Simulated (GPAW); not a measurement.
The system is HfB.

```
Hf B
1.0
     0.00000    2.31000    2.31000
     2.31000    0.00000    2.31000
     2.31000    2.31000    0.00000
Hf B
1 1
Direct
  0.50000 0.50000 0.50000
  0.00000 0.00000 0.00000
```

| Property | Result |
| --- | --- |
| Program | GPAW 26.7.0 |
| Task | relaxation of cell and atoms |
| Functional | PBEsol |
| Potentials or basis | PAW data sets generated in the run's folder for this functional |
| Cutoff | 800 eV |
| Basis | pw |
| k mesh | 10 × 10 × 10 |
| Occupations | fermi-dirac, width 0.05 eV |
| Spin | no spin polarisation |

At the start: pressure 25.6 GPa; volume 12.33 Å³/atom.

Q: Where does the relaxation end?

A: Over 4 steps the energy falls by 108.2 meV/atom and the volume is 13.80 Å³/atom (+12.0 %); space group Fm-3m (No. 225, to 0.05 Å).

The path:
| step | energy change (eV) | largest force (eV/Å) | pressure (GPa) | volume (Å³) |
| --- | --- | --- | --- | --- |
| 1 | 0.0000 | 0.0000 | 25.59 | 24.65 |
| 2 | -0.1328 | 0.0000 | 14.83 | 25.72 |
| 3 | -0.2156 | 0.0000 | 1.29 | 27.43 |
| 4 | -0.2164 | 0.0000 | 0.08 | 27.61 |

Final structure:
```cif
data_structure
_symmetry_space_group_name_H-M 'P 1'
_symmetry_Int_Tables_number 1
_cell_length_a 3.3925
_cell_length_b 3.3925
_cell_length_c 3.3925
_cell_angle_alpha 60.000
_cell_angle_beta 60.000
_cell_angle_gamma 60.000
_cell_volume 27.61
loop_
_atom_site_label
_atom_site_type_symbol
_atom_site_fract_x
_atom_site_fract_y
_atom_site_fract_z
_atom_site_occupancy
Hf1 Hf 0.50000 0.50000 0.50000 1
B1 B 0.00000 0.00000 0.00000 1
```

Caveat: the real-space grid changes only in steps as the cell moves.

Cost: the PBEsol cell relaxation behind this (2 atoms in its input) took 71 s on one thread of Arm Neoverse V2. The host was shared with other jobs, which can slow a run.
